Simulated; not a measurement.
**CdTe: a normal mode against strain**

A grid of calculations on CdTe (Cmc2_1, No. 36; 4 atoms in the cell), to see where the energy is lowest and how it rises around there.

Program: an electronic-structure code. Level of theory: DFT PBEsol, scalar-relativistic, plane waves, PAW. These are calculated values, not measurements.

3 further runs of the same task are left out: 3 set aside as unsound or not needed. Runs told in other sessions of the task aren't counted.

### 1 The system as given

It takes space group P6_3mc (No. 186, hexagonal). Conventional cell: a = 4.583 Å, b = 4.583 Å, c = 7.517 Å, α = 90.00°, β = 90.00°, γ = 120.00°. Cd (site symmetry 3m) is surrounded by 4 Te at 2.81 Å. Te (site symmetry 3m) is surrounded by 4 Cd at 2.81 Å.

As a file:

```
Cd Te
1.0
     2.29153   -3.96918    0.00000
     2.29153    3.96918    0.00000
     0.00000    0.00000    7.51694
Cd Te
2 2
Direct
  0.83312 0.16688 0.00028
  0.16688 0.83312 0.50028
  0.16638 0.83362 0.87472
  0.83362 0.16638 0.37472
```

It goes back to an entry of the Materials Project, which need not be the stable form.

This cell was relaxed beforehand with the same method: volume 34.19 Å³/atom, gap on the mesh 0.69 eV.

### 2 The grid

The energy is mapped over a normal mode and a strain (zone-centre modes of the cell shown).

The axes are (1) amplitude of mode 4 (27 cm⁻¹), largest displacement in the unstrained cell: 5 values from −0.70 Å; (2) equal normal strain along x and y: 5 values from −4 to 4 %.

Nothing else is relaxed (the pattern is fixed in fractional coordinates). Energies count from the relaxed high-symmetry cell. Points are written as (first, second).

The modes come from a phonon run on the reference cell, made beforehand.

Displacement patterns for an amplitude of 1 (Å):

```
atom      x1     y1     z1
 Cd1   1.000  0.000  0.000
 Cd2  -1.000  0.000  0.000
 Te3   0.892  0.000  0.000
 Te4  -0.892  0.000  0.000
```

Below, 8 of the grid's runs; all are launched alike.

### 3 Point (0.00 Å, −4 %)

input.yaml reads:

```yaml
crystal:
  lattice:
    - [2.1998661135, -3.810414271, 0.0]
    - [2.1998661135, 3.810414271, 0.0]
    - [0.0, 0.0, 7.5169351064]
  atoms:
    - { symbol: Cd, position: [0.8331234054, 0.1668765946, 0.0002818625] }
    - { symbol: Cd, position: [0.1668765946, 0.8331234054, 0.5002818625] }
    - { symbol: Te, position: [0.1663781456, 0.8336218544, 0.8747181375] }
    - { symbol: Te, position: [0.8336218544, 0.1663781456, 0.3747181375] }
basis:
  ecutwfc: 420
kpoints:
  mp_grid: { grid: [9, 9, 4] }
hamiltonian:
  xc: pbesol
  pseudopotentials: { kind: paw, paw: { folder: soft_1 } }
scf:
  occupations: { method: gaussian, width: 0.05 }
output:
  forces: true
  stress: true
  eigenvalues: true
  write_density: true
  write_potential: true
  elf: true
  volumetric_format: npy
```

Launch:

```console
> dft run input.yaml --threads 2 --pin off --max-ram 4096MiB --backend cpu --events-out ev --progress --plain --runs-dir out
```

Standard output, cut to the lines that bear on the results:

```text
Warning: <dir> the record states the generating functional pbe (its physics header spells it `PBE`), which answers neither for hamiltonian.xc's functional nor for the pbesol family's — results may be inconsistent (PPs are generated against a specific XC)
[...]
Warning: RAYON_NUM_THREADS=2 ignored (pool sized by the plan → 2); use --threads N
[...]
Pseudopotentials: kind: paw
Pseudopotential: Cd, paw, valence charge 20, recommended cutoff 420 eV (normal), <dir>
Pseudopotential: Te, paw, valence charge 16, recommended cutoff 420 eV (normal), <dir>
Functional definition: PBEsol
[...]
Crystal: 4 atoms, lattice volume = 126.020 Å³
Basis set: ecut = 420 eV, 2491 PW (Γ), exchange–correlation on 60×60×108 points (8 copies of the dense FFT grid, shifted against one another)
Bands: 44, of which v1, the nominal top of the filled ones, is band 36 counted from 1 (35 counted from 0)
Symmetry: 4 space group operations
Space group: Cmc21 (ITA 36), of the structure as read, at distance tolerance 5.0e-5 Å
k-points: 75 of 324 (time reversal used)
[...]
SCF iter   1: F=—  HF=-30172.874408 eV  |F-HF|=—  |Δ(HF+E_count)|=         —  Δρ=2.01e-2  dr2=3.54e-1  ethr=3.10e-3  ⟨swp⟩=9.3  Hψ=14706  notcnv=0  defer=27
[...]
SCF iter   8: F=-30172.814682 eV  HF=-30172.814682 eV  |F-HF|=5.14e-8  |Δ(HF+E_count)|=   1.15e-6  Δρ=3.51e-6  dr2=2.21e-8  ethr=1.39e-10  ⟨swp⟩=17.2  Hψ=25764  notcnv=0
[...]
SCF converged after 8 iterations
Free energy (F): -30172.814682 eV
[...]
E sigma→0 (E₀):  -30172.814682 eV
Fermi energy:    8.954516 eV
[...]
--- Forces (eV/Å), atoms counted from 1 ---
  atom   1  Cd     0.00000000     0.00381901     0.37989704
  atom   2  Cd     0.00000000    -0.00381901     0.37989704
  atom   3  Te     0.00000000    -0.00533954    -0.37989180
  atom   4  Te     0.00000000     0.00533954    -0.37989180
[...]
--- Stress (GPa, compression-positive) ---
        5.526210       0.000000       0.000000
        0.000000       5.559679       0.000000
        0.000000       0.000000       1.554691
  P = ⅓ Tr σ = 4.2135 GPa (42.135 kbar)
--- Band table (eV; the first three rows and the last of 75) ---
[...]
```

Wall time 29 s (2 threads of Arm Neoverse V1, shared host); peak memory 0.51 GiB.

Density in a lattice plane of the grid's cell (edges 4.40 and 7.52 Å, at 0.166 of the third edge), which holds Cd and Te.

Ten even steps from ' ' (0.02 e/Å³) to '@' (23.91 e/Å³):
```
                    ::==++::
                        ..  
                            
                            
                            
                            
                            
                            
                            
                            
                      ....  
                    ::++**--
                    ..++++--
                      ....  
                            
                            
                            
                        ..  
                    ::==++::
..                  --%%@@++
```
Columns run along the first of these edges and rows up along the second, over one cell in 14 and 20 even steps from the bottom left corner. Atoms in the plane (fractional): Cd at (0.83, 0.00), Te at (0.83, 0.37).

ELF in the same plane.

Values, 12 rows by 8 columns:
```
0.24 0.37 0.62 0.63 0.50 0.20 0.36 0.40
0.20 0.46 0.61 0.62 0.56 0.24 0.18 0.19
0.09 0.28 0.49 0.52 0.36 0.12 0.06 0.05
0.04 0.08 0.17 0.18 0.11 0.04 0.03 0.03
0.35 0.18 0.17 0.17 0.16 0.28 0.44 0.47
0.62 0.42 0.19 0.19 0.28 0.64 0.52 0.49
0.40 0.61 0.23 0.18 0.50 0.52 0.12 0.06
0.40 0.63 0.23 0.14 0.56 0.51 0.13 0.06
0.63 0.50 0.10 0.05 0.36 0.64 0.56 0.53
0.29 0.17 0.04 0.02 0.11 0.26 0.29 0.28
0.26 0.17 0.15 0.15 0.16 0.22 0.35 0.39
0.35 0.22 0.47 0.51 0.28 0.27 0.73 0.90
```
Columns run along the first of these edges and rows up along the second, over one cell in 8 and 12 even steps from the bottom left corner. Atoms in the plane (fractional): Cd at (0.83, 0.00), Te at (0.83, 0.37).

Both are smooth fields of the valence electrons: close to the nuclei they are not physical.

Maxima of ELF outside the ion cores: 0.67 beside Te, off the lines to its neighbours, 1.3 Å from Te; 0.66 on the Te–Cd line, 1.3 Å from Te.

On the map this point reads 0.169 eV.

### 4 The run at (−0.35 Å, 0 %)

input.yaml reads:

```yaml
crystal:
  lattice:
    - [2.2915272016, -3.9691815323, 0.0]
    - [2.2915272016, 3.9691815323, 0.0]
    - [0.0, 0.0, 7.5169351064]
  atoms:
    - { symbol: Cd, position: [0.7567551215, 0.0905083107, 0.0002818625] }
    - { symbol: Cd, position: [0.2432448785, 0.9094916893, 0.5002818625] }
    - { symbol: Te, position: [0.0982768858, 0.7655205946, 0.8747181375] }
    - { symbol: Te, position: [0.9017231142, 0.2344794054, 0.3747181375] }
basis:
  ecutwfc: 420
kpoints:
  mp_grid: { grid: [9, 9, 4] }
hamiltonian:
  xc: pbesol
  pseudopotentials: { kind: paw, paw: { folder: soft_1 } }
scf:
  occupations: { method: gaussian, width: 0.05 }
output:
  forces: true
  stress: true
  eigenvalues: true
```

Launch:

```console
> dft run input.yaml --threads 2 --pin off --max-ram 4096MiB --backend cpu --events-out ev --progress --plain --runs-dir out
```

Standard output, cut to the lines that bear on the results:

```text
Warning: <dir> the record states the generating functional pbe (its physics header spells it `PBE`), which answers neither for hamiltonian.xc's functional nor for the pbesol family's — results may be inconsistent (PPs are generated against a specific XC)
[...]
Warning: RAYON_NUM_THREADS=2 ignored (pool sized by the plan → 2); use --threads N
[...]
Pseudopotentials: kind: paw
Pseudopotential: Cd, paw, valence charge 20, recommended cutoff 420 eV (normal), <dir>
Pseudopotential: Te, paw, valence charge 16, recommended cutoff 420 eV (normal), <dir>
Functional definition: PBEsol
[...]
Crystal: 4 atoms, lattice volume = 136.740 Å³
Basis set: ecut = 420 eV, 2707 PW (Γ), exchange–correlation on 64×64×108 points (8 copies of the dense FFT grid, shifted against one another)
Bands: 44, of which v1, the nominal top of the filled ones, is band 36 counted from 1 (35 counted from 0)
Symmetry: 2 space group operations
Space group: P21 (ITA 4), of the structure as read, at distance tolerance 5.2e-5 Å
k-points: 123 of 324 (time reversal used)
[...]
SCF iter   1: F=—  HF=-30172.979151 eV  |F-HF|=—  |Δ(HF+E_count)|=         —  Δρ=1.99e-2  dr2=3.90e-1  ethr=3.10e-3  ⟨swp⟩=9.1  Hψ=23872  notcnv=0  defer=41
[...]
SCF iter   8: F=-30172.896198 eV  HF=-30172.896198 eV  |F-HF|=4.34e-8  |Δ(HF+E_count)|=   1.48e-6  Δρ=3.38e-6  dr2=2.20e-8  ethr=1.39e-10  ⟨swp⟩=12.4  Hψ=25629  notcnv=0
[...]
SCF converged after 8 iterations
Free energy (F): -30172.896198 eV
[...]
E sigma→0 (E₀):  -30172.896198 eV
Fermi energy:    7.598809 eV
[...]
--- Forces (eV/Å), atoms counted from 1 ---
  atom   1  Cd     0.15698887    -0.03157150     0.18184217
  atom   2  Cd    -0.15698887     0.03157150     0.18184217
  atom   3  Te     0.14692141     0.01380926    -0.18183571
  atom   4  Te    -0.14692141    -0.01380926    -0.18183571
[...]
--- Stress (GPa, compression-positive) ---
       -0.329067       0.397805       0.000000
        0.397805       0.006740      -0.000000
        0.000000      -0.000000      -1.245328
  P = ⅓ Tr σ = -0.5226 GPa (-5.226 kbar)
--- Band table (eV; the first three rows and the last of 123) ---
[...]
```

It took 38 s on 2 threads of Arm Neoverse V1, shared host; peak memory 0.68 GiB.

Energy on the map's scale: 0.088 eV.

### 5 Grid point (−0.35 Å, −4 %)

input.yaml, as its differences from that of step 4:

```diff
@@ -2,4 +2,4 @@
   lattice:
-    - [2.2915272016, -3.9691815323, 0.0]
-    - [2.2915272016, 3.9691815323, 0.0]
+    - [2.1998661135, -3.810414271, 0.0]
+    - [2.1998661135, 3.810414271, 0.0]
     - [0.0, 0.0, 7.5169351064]
```

Launch:

```console
> dft run input.yaml --threads 2 --pin off --max-ram 4096MiB --backend cpu --events-out ev --progress --plain --runs-dir out
```

Standard output:

```text
Warning: <dir> the record states the generating functional pbe (its physics header spells it `PBE`), which answers neither for hamiltonian.xc's functional nor for the pbesol family's — results may be inconsistent (PPs are generated against a specific XC)
Warning: <dir> the record states the generating functional pbe (its physics header spells it `PBE`), which answers neither for hamiltonian.xc's functional nor for the pbesol family's — results may be inconsistent (PPs are generated against a specific XC)
Warning: RAYON_NUM_THREADS=2 ignored (pool sized by the plan → 2); use --threads N
Engine: dft, aarch64-unknown-linux-gnu
Pseudopotentials: kind: paw
Pseudopotential: Cd, paw, valence charge 20, recommended cutoff 420 eV (normal), <dir>
Pseudopotential: Te, paw, valence charge 16, recommended cutoff 420 eV (normal), <dir>
Functional definition: PBEsol
  exchange = pbesol_x
  correlation = pbesol_c
Crystal: 4 atoms, lattice volume = 126.020 Å³
Basis set: ecut = 420 eV, 2491 PW (Γ), exchange–correlation on 60×60×108 points (8 copies of the dense FFT grid, shifted against one another)
Bands: 44, of which v1, the nominal top of the filled ones, is band 36 counted from 1 (35 counted from 0)
Symmetry: 2 space group operations
Space group: P21 (ITA 4), of the structure as read, at distance tolerance 5.0e-5 Å
k-points: 123 of 324 (time reversal used)
Non-local potential: Cd, projectors of the file, l = 0: 3, l = 1: 2, l = 2: 2, l = 3: 1
Non-local potential: Te, projectors of the file, l = 0: 2, l = 1: 2, l = 2: 2, l = 3: 1
PAW form: soft (Blöchl's): semilocal exchange-correlation on the pseudo side does not see the compensation charge
PAW frozen core: Cd, regenerated for the run's functional, and the local potential with it (the file was generated under x = pbe(κ = 0.804, μ = 0.2195149727645171), c = pbe(β = 0.06672455060314922))
PAW frozen core: Te, regenerated for the run's functional, and the local potential with it (the file was generated under x = pbe(κ = 0.804, μ = 0.2195149727645171), c = pbe(β = 0.06672455060314922))
PAW one-centre angular grid: Cd, 590 points (default); XC on 64 Gauss nodes
PAW one-centre angular grid: Te, 590 points (default); XC on 64 Gauss nodes
Initial density: superposition of atomic densities (chi_scale 0.1, normalization cell, long waves kept (reshape's long-wave potential 0.00 eV rms))
Initial wavefunctions: pseudopotential atomic-orbital guess
Functional: x = pbesol(κ = 0.804, μ = 0.12345679012345678), c = pbesol(β = 0.046)
SCF iter   1: F=—  HF=-30172.803206 eV  |F-HF|=—  |Δ(HF+E_count)|=         —  Δρ=2.02e-2  dr2=3.62e-1  ethr=3.10e-3  ⟨swp⟩=9.2  Hψ=24091  notcnv=0  defer=33
preconditioner: auto → Resta (q_TF=auto, 2.485 Å⁻¹)  ε∞=3.9  [insulator: Δε(μ)=0.757 eV  Ē_g=11.738 eV  σ=0.050 eV  W_gap=1.00  n_scr=34 (ndim 8)  ℏωp=19.8 eV  f_vac=0.117  D(μ)=0.00/eV (n_scr^D=0)  ε∞_Penn≈3.9]
SCF iter   2: F=—  HF=-30172.737734 eV  |F-HF|=—  |Δ(HF+E_count)|=   6.55e-2  Δρ=1.04e-2  dr2=1.04e-1  ethr=5.03e-4  ⟨swp⟩=3.0  Hψ=10421  notcnv=0  defer=364
SCF iter   3: F=—  HF=-30172.737363 eV  |F-HF|=—  |Δ(HF+E_count)|=   3.72e-4  Δρ=3.62e-3  dr2=1.34e-2  ethr=1.44e-4  ⟨swp⟩=3.0  Hψ=9552  notcnv=0  defer=241
automatic band count: iteration 3 solves 43 bands in place of 44: the levels show a gap, and the empty bands left out lie too high to hold charge; the band table lists the bands solved (type scf.n_extra_bands for more)
SCF iter   4: F=—  HF=-30172.735896 eV  |F-HF|=—  |Δ(HF+E_count)|=   1.47e-3  Δρ=6.76e-4  dr2=8.84e-4  ethr=1.86e-5  ⟨swp⟩=2.2  Hψ=9157  notcnv=0  defer=241
SCF iter   5: F=—  HF=-30172.736273 eV  |F-HF|=—  |Δ(HF+E_count)|=   3.77e-4  Δρ=2.75e-4  dr2=1.64e-4  ethr=1.23e-6  ⟨swp⟩=2.1  Hψ=6859  notcnv=0  defer=241
SCF iter   6: F=—  HF=-30172.736453 eV  |F-HF|=—  |Δ(HF+E_count)|=   1.81e-4  Δρ=6.63e-5  dr2=8.86e-6  ethr=2.28e-7  ⟨swp⟩=2.1  Hψ=6795  notcnv=0  defer=241
SCF iter   7: F=—  HF=-30172.736492 eV  |F-HF|=—  |Δ(HF+E_count)|=   3.89e-5  Δρ=1.67e-5  dr2=4.33e-7  ethr=1.23e-8  ⟨swp⟩=2.0  Hψ=7307  notcnv=0  defer=241
SCF iter   8: F=-30172.736493 eV  HF=-30172.736493 eV  |F-HF|=4.22e-8  |Δ(HF+E_count)|=   1.09e-6  Δρ=3.57e-6  dr2=2.22e-8  ethr=1.39e-10  ⟨swp⟩=11.8  Hψ=25583  notcnv=0
SCF 1 converged in 8 iterations: F = -30172.736493 eV  dr2 = 2.22e-8
SCF converged after 8 iterations
Free energy (F): -30172.736493 eV
Harris-Foulkes:  -30172.736493 eV  (|F-HF|=4.22e-8)
Internal energy: -30172.736493 eV  (E = F + TS)
E sigma→0 (E₀):  -30172.736493 eV
Fermi energy:    8.937254 eV
--- Per-component energies (eV) ---
  E_band       = -1521.930922
  E_kinetic    = 1229.865333
  E_local      = -11255.474785  (includes V_loc(G=0)·N_el)
  E_nonlocal   = 383.978316
  E_hartree    = 5313.537876
  E_xc         = -555.006878
  E_vxc        = -596.650607  (∫ρ·V_xc dr)
  E_paw        = -17249.227719  (= ΣΔE_a)
  E_vpaw       = -1910.727508  (= ΣTr[D̂ρ^β])
  E_aug_tail   = 0.000814  (compensation charges beyond the density's cutoff)
  E_ewald      = -8041.842994
  E_core_change = 1.433544  (= ΣΔE_core)
  E_smearing   = -0.000000  (= −TS)
  E_closure    = -0.000000  (closes the sum)
  Σ components = -30172.736493   (vs F -30172.736493, Δ=0.00e0)
--- Forces (eV/Å), atoms counted from 1 ---
  atom   1  Cd     0.22388727    -0.03194150     0.54702478
  atom   2  Cd    -0.22388727     0.03194150     0.54702478
  atom   3  Te     0.04797023     0.01650264    -0.54701108
  atom   4  Te    -0.04797023    -0.01650264    -0.54701108
  max |Σ_I F_I| component: 2.74e-5 eV/Å
--- Stress (GPa, compression-positive) ---
        5.254265       0.021960       0.000000
        0.021960       5.592377       0.000000
        0.000000       0.000000       0.324976
  P = ⅓ Tr σ = 3.7239 GPa (37.239 kbar)
--- Band table (eV; the first three rows and the last of 123) ---
  k-point 0: bands = ["-93.7630", "-93.7630", "-54.8564", "-54.8564", "-54.8506", "-54.8506", "-54.8477", "-54.8476", "-27.7124", "-27.7123", "-27.7063", "-27.7063", "-27.7007", "-27.7006", "-27.6897", "-27.6896", "-27.6822", "-27.6813", "-3.2303", "-2.7515", "-0.1351", "-0.1016", "-0.0682", "-0.0624", "0.0097", "0.2019", "0.2221", "0.2306", "0.2661", "0.5541", "3.6632", "7.7367", "7.7861", "8.3293", "8.3295", "8.5354", "9.3391", "10.4098", "12.7579", "12.7865", "13.4653", "13.9582", "14.3412"]
  k-point 1: bands = ["-93.7630", "-93.7630", "-54.8564", "-54.8564", "-54.8506", "-54.8506", "-54.8476", "-54.8476", "-27.7124", "-27.7123", "-27.7063", "-27.7063", "-27.7007", "-27.7006", "-27.6897", "-27.6896", "-27.6821", "-27.6814", "-3.1625", "-2.8232", "-0.1236", "-0.0896", "-0.0691", "-0.0682", "0.0299", "0.2086", "0.2217", "0.2328", "0.2571", "0.4016", "4.1812", "6.9958", "7.8556", "7.8968", "8.2458", "8.4084", "10.3051", "10.4850", "12.7803", "12.9753", "13.4013", "13.7990", "14.0692"]
  k-point 2: bands = ["-93.7630", "-93.7630", "-54.8564", "-54.8564", "-54.8506", "-54.8506", "-54.8476", "-54.8476", "-27.7124", "-27.7124", "-27.7063", "-27.7063", "-27.7006", "-27.7006", "-27.6896", "-27.6896", "-27.6817", "-27.6817", "-2.9949", "-2.9949", "-0.0981", "-0.0981", "-0.0704", "-0.0704", "0.1399", "0.1399", "0.2323", "0.2323", "0.2466", "0.2466", "5.4279", "5.4279", "8.0476", "8.0476", "8.1315", "8.1315", "10.6389", "10.6389", "13.2224", "13.2224", "13.4955", "13.4955", "14.0797"]
  k-point 122: bands = ["-93.7630", "-93.7630", "-54.8564", "-54.8564", "-54.8507", "-54.8507", "-54.8477", "-54.8477", "-27.7120", "-27.7120", "-27.7060", "-27.7060", "-27.7008", "-27.7008", "-27.6896", "-27.6896", "-27.6815", "-27.6815", "-2.6672", "-2.6672", "0.0220", "0.0220", "0.0706", "0.0706", "0.1897", "0.1897", "0.2275", "0.2275", "0.6047", "0.6047", "4.0402", "4.0402", "6.3631", "6.3631", "6.9283", "6.9283", "11.2024", "11.2024", "12.4944", "12.4944", "14.3369", "14.3369", "15.6552"]
```

It took 36 s on 2 threads of Arm Neoverse V1, shared host; peak memory 0.67 GiB.

That is 0.247 eV from the zero.

### 6 Grid point (0.00 Å, −2 %)

input.yaml reads:

```yaml
crystal:
  lattice:
    - [2.2456966576, -3.8897979017, 0.0]
    - [2.2456966576, 3.8897979017, 0.0]
    - [0.0, 0.0, 7.5169351064]
  atoms:
    - { symbol: Cd, position: [0.8331234054, 0.1668765946, 0.0002818625] }
    - { symbol: Cd, position: [0.1668765946, 0.8331234054, 0.5002818625] }
    - { symbol: Te, position: [0.1663781456, 0.8336218544, 0.8747181375] }
    - { symbol: Te, position: [0.8336218544, 0.1663781456, 0.3747181375] }
basis:
  ecutwfc: 420
kpoints:
  mp_grid: { grid: [9, 9, 4] }
hamiltonian:
  xc: pbesol
  pseudopotentials: { kind: paw, paw: { folder: soft_1 } }
scf:
  occupations: { method: gaussian, width: 0.05 }
output:
  forces: true
  stress: true
  eigenvalues: true
  write_density: true
  write_potential: true
  elf: true
  volumetric_format: npy
```

Launch:

```console
> dft run input.yaml --threads 2 --pin off --max-ram 4096MiB --backend cpu --events-out ev --progress --plain --runs-dir out
```

Standard output, cut to the lines that bear on the results:

```text
[...]
SCF converged after 8 iterations
Free energy (F): -30172.944502 eV
[...]
E sigma→0 (E₀):  -30172.944502 eV
Fermi energy:    8.260848 eV
[...]
--- Forces (eV/Å), atoms counted from 1 ---
  atom   1  Cd     0.00000000     0.00325313     0.16224305
  atom   2  Cd     0.00000000    -0.00325313     0.16224305
  atom   3  Te     0.00000000    -0.00485192    -0.16224052
  atom   4  Te     0.00000000     0.00485192    -0.16224052
[...]
--- Stress (GPa, compression-positive) ---
        2.418105       0.000000       0.000000
        0.000000       2.446417       0.000000
        0.000000       0.000000       0.689617
  P = ⅓ Tr σ = 1.8514 GPa (18.514 kbar)
--- Band table (eV; the first three rows and the last of 75) ---
[...]
```

Run time: 30 s. Hardware: 2 threads of Arm Neoverse V1, shared host; peak memory 0.54 GiB.

Density in a lattice plane of the grid's cell (edges 4.49 and 7.52 Å, at 0.166 of the third edge), which holds Cd and Te.

Ten even steps from ' ' (0.02 e/Å³) to '@' (23.96 e/Å³):
```
                    ..==++::
                        ..  
                            
                            
                            
                            
                            
                            
                            
                            
                      ....  
                    ..++**::
                    ..++++::
                      ....  
                            
                            
                            
                        ..  
                    ..==++::
..                  --%%@@++
```
Columns run along the first of these edges and rows up along the second, over one cell in 14 and 20 even steps from the bottom left corner. Atoms in the plane (fractional): Cd at (0.83, 0.00), Te at (0.83, 0.37).

ELF in the same plane.

Ten even steps from ' ' (0.02) to '@' (0.94):
```
::..--++******==..::==**##==
::::==********++::..::------
..--++********++--....::::..
..::==++******++--..........
  ..--==++++==--..          
    ..::::--::..            
      ........              
::................::--------
++==::..........--++********
****--........::++**++++++++
++**++::....::==**++--::..--
--****--....::++**==..    ..
--****--....::++**==..    ..
++**++::    ::++**++--::..--
****==..    ..--******++++++
++==::        ..--++++****++
::....          ..::::::::::
::....        ......::----::
--::..::::::::....::==**##==
--::::==++++==::..--++@@@@**
```
Columns run along the first of these edges and rows up along the second, over one cell in 14 and 20 even steps from the bottom left corner. Atoms in the plane (fractional): Cd at (0.83, 0.00), Te at (0.83, 0.37).

Both are smooth fields of the valence electrons: close to the nuclei they are not physical.

Maxima of ELF outside the ion cores: 0.67 beside Te, off the lines to its neighbours, 1.3 Å from Te; 0.66 on the Te–Cd line, 1.3 Å from Te.

Energy on the map's scale: 0.039 eV.

(Part 1 of 2 ends here.)
